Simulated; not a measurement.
# HgTe: stress in a strained cell

HgTe is deformed so: equal xx and yy strain of +1 %. What stress and forces result, by LAPW, PAW and all-electron datasets made for the crystal?

Method: DFT LDA, scalar-relativistic.

### Step 1. Starting point

Symmetry: F-43m, No. 216, cubic system. The conventional cell has a = 6.447 Å, b = 6.447 Å, c = 6.447 Å, α = 90.00°, β = 90.00°, γ = 90.00°. Hg (site symmetry -43m) is surrounded by 4 Te at 2.79 Å. Around Te (site symmetry -43m) lie 4 Hg at 2.79 Å.

Structure file:

```cif
data_structure
_symmetry_space_group_name_H-M 'F-43m'
_symmetry_Int_Tables_number 216
_cell_length_a 6.4470
_cell_length_b 6.4470
_cell_length_c 6.4470
_cell_angle_alpha 90.000
_cell_angle_beta 90.000
_cell_angle_gamma 90.000
_cell_volume 267.96
loop_
_atom_site_label
_atom_site_type_symbol
_atom_site_symmetry_multiplicity
_atom_site_Wyckoff_symbol
_atom_site_fract_x
_atom_site_fract_y
_atom_site_fract_z
_atom_site_occupancy
Hg1 Hg 4 a 0.00000 0.00000 0.00000 1
Te1 Te 4 c 0.25000 0.25000 0.25000 1
```

The file gives the conventional cell by its symmetry; the runs use the cell typed in the input.

Atoms are numbered in the order of the input: Hg1, Te2.

### Step 2. The deformed structure

Space group F-43m before, I-4m2 after.

### Step 3. Full-potential LAPW

The input, input.yaml:

```yaml
crystal:
  lattice:
    - [0.0, 3.255735, 3.2235]
    - [3.255735, 0.0, 3.2235]
    - [3.255735, 3.255735, 0.0]
  atoms:
    - { symbol: Hg, position: [0.0, 0.0, 0.0] }
    - { symbol: Te, position: [0.75, 0.75, 0.75] }
kpoints:
  mp_grid: { grid: [11, 11, 11] }
  band_path:
    path:
      - [0.0, 0.0, 0.0]
      - [0.0, 0.5, 0.5]
      - [0.25, 0.75, 0.5]
      - [0.0, 0.5, 0.0]
      - [0.0, 0.0, 0.0]
      - [0.5, 0.5, 0.0]
      - [0.3775125, 0.6224875, 0.0]
      - [-0.3775125, 0.3775125, 0.0]
      - [0.0, 0.0, 0.0]
    npoints: 5
scf:
  occupations: { method: fermi_dirac, width: 0.03 }
hamiltonian:
  xc: lda
  pseudopotentials: { kind: all_electron, lapw: { basis_error: 0.0005 } }
output:
  forces: true
  stress: true
  eigenvalues: true
```

Started as:

```bash
$ dft run input.yaml --threads 1 --pin off --max-ram 3072MiB --backend cpu --events-out ev --progress --plain --runs-dir out
```

The log of the run (excerpt; [...] marks lines left out):

```text
LAPW: plane waves up to 8.508 Å⁻¹, error target 5.0e-4 eV per atom; small_component_spin mean_spin; Te in spheres of 1.388 Å, 24 of its electrons in bands, Dirac shells []; Hg in spheres of 1.422 Å, 44 of its electrons in bands, Dirac shells []
[...]
Pseudopotentials: kind: all_electron
Pseudopotential: Hg, LAPW, valence charge 44, Koelling and Harmon's equation, gaussian nucleus
Pseudopotential: Te, LAPW, valence charge 24, Koelling and Harmon's equation, gaussian nucleus
Functional definition: SPW92
[...]
Crystal: 2 atoms, lattice volume = 68.337 Å³
Basis set: ecut = 275.8112301539336 eV, 725 PW (Γ), exchange–correlation at level 2
Bands: 41, of which v1, the nominal top of the filled ones, is band 34 counted from 1 (33 counted from 0)
Symmetry: 8 space group operations
Space group: I-4m2 (ITA 119), of the structure as read, at distance tolerance 4.1e-5 Å
k-points: 126 of 1331 (time reversal used)
[...]
SCF iter   1: F=—  HF=-718271.268349 eV  |F-HF|=—  |Δ(HF+E_count)|=         —  Δρ=1.76e-2  dr2=3.62e-1  ethr=5.31e-4  ⟨swp⟩=2.7  Hψ=32204  notcnv=0
[...]
the basis was enlarged: its passes take 141.3 KiB over the memory plan, 1 of 1 planned eigensolver slots
[...]
SCF iter   7: F=-718271.043665 eV  HF=-718271.043665 eV  |F-HF|=1.86e-9  |Δ(HF+E_count)|=   1.43e-7  Δρ=3.32e-6  dr2=3.66e-9  ethr=2.12e-10  ⟨swp⟩=2.2  Hψ=15022  notcnv=0
[...]
NSCF: frozen V_eff on 41 k-points
SCF converged after 7 iterations
Free energy (F): -718271.043665 eV
[...]
E sigma→0 (E₀):  -718271.043595 eV
Entropy (-TS):   -0.000138 eV (-0.069 meV/atom)
Fermi energy:    10.324540 eV
[...]
--- Forces (eV/Å), atoms counted from 1 ---
  atom   1  Hg    -0.00000000    -0.00000000    -0.00000000
  atom   2  Te     0.00000000     0.00000000     0.00000000
[...]
--- Stress (GPa, compression-positive) ---
       -1.187004       0.000000      -0.000000
        0.000000      -1.187004      -0.000000
       -0.000000      -0.000000      -1.014823
  P = ⅓ Tr σ = -1.1296 GPa (-11.296 kbar)
--- Band table (eV; the first three rows and the last of 126) ---
[...]
```

Run time: 57 s. Hardware: 1 thread of Intel Xeon 6975P-C (Granite Rapids), shared host; peak memory 0.73 GiB.

Read from it: pressure -1.13 GPa; gap 0.03 eV, direct at Γ.

### Step 4. PAW with frozen cores

The input, input.yaml:

```yaml
crystal:
  lattice:
    - [0.0, 3.255735, 3.2235]
    - [3.255735, 0.0, 3.2235]
    - [3.255735, 3.255735, 0.0]
  atoms:
    - { symbol: Hg, position: [0.0, 0.0, 0.0] }
    - { symbol: Te, position: [0.75, 0.75, 0.75] }
kpoints:
  mp_grid: { grid: [11, 11, 11] }
scf:
  occupations: { method: fermi_dirac, width: 0.03 }
hamiltonian:
  xc: lda
  pseudopotentials: { kind: paw }
output:
  forces: true
  stress: true
  eigenvalues: true
  efg: { contact_densities: true }
```

Started as:

```bash
$ dft run input.yaml --threads 1 --pin off --max-ram 3072MiB --backend cpu --events-out ev --progress --plain --runs-dir out
```

The log of the run (excerpt; [...] marks lines left out):

```text
Te, Hg: output.efg is read without spin–orbit coupling, which moves field gradients at and beside such atoms by some per cent and up to a factor of two; PAW files take it under magnetization.noncollinear and magnetization.spin_orbit
[...]
Pseudopotentials: kind: paw
Pseudopotential: Hg, paw, valence charge 20, recommended cutoff 420 eV (normal)
Pseudopotential: Te, paw, valence charge 16, recommended cutoff 420 eV (normal)
Functional definition: SPW92
[...]
Crystal: 2 atoms, lattice volume = 68.337 Å³
Basis set: ecut = 420 eV, 1363 PW (Γ)
Bands: 22, of which v1, the nominal top of the filled ones, is band 18 counted from 1 (17 counted from 0)
Symmetry: 8 space group operations
Space group: I-4m2 (ITA 119), of the structure as read, at distance tolerance 4.1e-5 Å
k-points: 126 of 1331 (time reversal used)
[...]
Free energy (F): -20349.882097 eV
[...]
E sigma→0 (E₀):  -20349.882028 eV
Entropy (-TS):   -0.000138 eV (-0.069 meV/atom)
Fermi energy:    8.241896 eV
[...]
--- Forces (eV/Å), atoms counted from 1 ---
  atom   1  Hg     0.00000000    -0.00000000     0.00000000
  atom   2  Te    -0.00000000    -0.00000000    -0.00000000
[...]
--- Stress (GPa, compression-positive) ---
       -1.197743       0.000000       0.000000
       -0.000000      -1.197743      -0.000000
        0.000000      -0.000000      -1.025418
  P = ⅓ Tr σ = -1.1403 GPa (-11.403 kbar)
--- PAW observables at the nuclei: V_zz in 10²¹ V/m², potentials from the cell's mean, atoms counted from 1 ---
  atom   1  Hg V_zz =    +0.526631   η = 0.0000   by run symmetry: allowed
            electrostatic potential = -16788.478825 V   contact ρ = 14075393.806128 e/Å³
  atom   2  Te V_zz =    -0.495942   η = 0.0000   by run symmetry: allowed
            electrostatic potential = -8647.248083 V   contact ρ = 1462961.318937 e/Å³
--- Band table (eV; the first three rows and the last of 126) ---
[... band rows left out ...]
[...]
```

Run time: 7.8 s. Hardware: 1 thread of Intel Xeon 6975P-C (Granite Rapids), shared host; peak memory 0.57 GiB.

This run gives: pressure -1.14 GPa; Vzz Hg1 0.53 (η = 0.00), Te2 -0.50 (η = 0.00) (10²¹ V/m²).

### Step 5. Datasets made for this crystal

Edit input.yaml of step 4 so:

```diff
@@ -14,3 +14,3 @@
   xc: lda
-  pseudopotentials: { kind: paw }
+  pseudopotentials: { kind: all_electron, datasets: crystal }
 output:
```

Started as:

```bash
$ dft run input.yaml --threads 1 --pin off --max-ram 3072MiB --backend cpu --events-out ev --progress --plain --runs-dir out
```

The log of the run (excerpt; [...] marks lines left out):

```text
[...]
Te, Hg: output.efg is read without spin–orbit coupling, which moves field gradients at and beside such atoms by some per cent and up to a factor of two; PAW files take it under magnetization.noncollinear and magnetization.spin_orbit
[...]
Pseudopotentials: kind: all_electron
Pseudopotential: Hg, paw, valence charge 20, recommended cutoff 240 eV (normal), Koelling and Harmon's equation, gaussian nucleus
Pseudopotential: Te, paw, valence charge 16, recommended cutoff 240 eV (normal), Koelling and Harmon's equation, gaussian nucleus
Functional definition: SPW92
[...]
Crystal: 2 atoms, lattice volume = 68.337 Å³
Basis set: ecut = 240 eV, 553 PW (Γ)
Bands: 13, of which v1, the nominal top of the filled ones, is band 9 counted from 1 (8 counted from 0)
Symmetry: 8 space group operations
Space group: I-4m2 (ITA 119), of the structure as read, at distance tolerance 4.1e-5 Å
[...]
  atom   1  Hg     0.00000000    -0.00000000    -0.00000000
  atom   2  Te    -0.00000000     0.00000000     0.00000000
[...]
--- Stress (GPa, compression-positive) ---
       -1.187147       0.000000       0.000000
       -0.000000      -1.187147      -0.000000
        0.000000      -0.000000      -1.014905
  P = ⅓ Tr σ = -1.1297 GPa (-11.297 kbar)
  It holds what live shells' own plane waves past their cutoff add
--- PAW observables at the nuclei: V_zz in 10²¹ V/m², potentials from the cell's mean, atoms counted from 1 ---
  atom   1  Hg V_zz =    +0.520054   η = 0.0000   by run symmetry: allowed
            electrostatic potential = -16781.682520 V   contact ρ = 14066157.594340 e/Å³
  atom   2  Te V_zz =    -0.489383   η = 0.0000   by run symmetry: allowed
            electrostatic potential = -8643.062196 V   contact ρ = 1462766.279086 e/Å³
--- Band table (eV; the first three rows and the last of 126) ---
  k-point 0: bands = ["-1.7017", "3.0202", "3.0202", "3.0223", "3.5370", "3.5442", "9.3354", "10.2771", "10.2771", "10.3108", "14.4971"]
[...]
```

Wall time 12 s (1 thread of Intel Xeon 6975P-C (Granite Rapids), shared host); peak memory 0.76 GiB.

Read from it: pressure -1.13 GPa; Vzz Hg1 0.52 (η = 0.00), Te2 -0.49 (η = 0.00) (10²¹ V/m²).

### Step 6. Stress and forces compared

Stress (GPa, compression positive):

| method | xx | yy | zz | yz | xz | xy |
| --- | --- | --- | --- | --- | --- | --- |
| LAPW | -1.19 | -1.19 | -1.01 | 0.00 | 0.00 | 0.00 |
| PAW | -1.20 | -1.20 | -1.03 | 0.00 | 0.00 | 0.00 |
| crystal datasets | -1.19 | -1.19 | -1.01 | 0.00 | 0.00 | 0.00 |

| method | pressure (GPa) | gap on the k mesh (eV) | Vzz Hg1 (10²¹ V/m²) | Vzz Te2 (10²¹ V/m²) | SCF cycles, all passes |
| --- | --- | --- | --- | --- | --- |
| LAPW | -1.13 | 0.03 | – | – | 7 |
| PAW | -1.14 | – | 0.53 | -0.50 | 6 |
| crystal datasets | -1.13 | – | 0.52 | -0.49 | 8 |

### Step 7. Results

```
                                 quantity                                              value
                                 pressure  LAPW -1.13, PAW -1.14, crystal datasets -1.13 GPa
largest shear or deviatoric stress (LAPW)                                           0.11 GPa
```

**Reading.** The largest part of the stress beyond the pressure is 0.11 GPa in size, in the zz component; the atoms are carried along and not relaxed. No run of the undeformed cell stands beside it, so the pressure holds what the given cell had before the change. PAW: stress within 0.01 GPa of LAPW. Crystal datasets: stress within 0.01 GPa of LAPW. Spin-orbit coupling is left out, though the cell holds Hg; in elements this heavy it can shift bands and gaps by tenths of an eV.
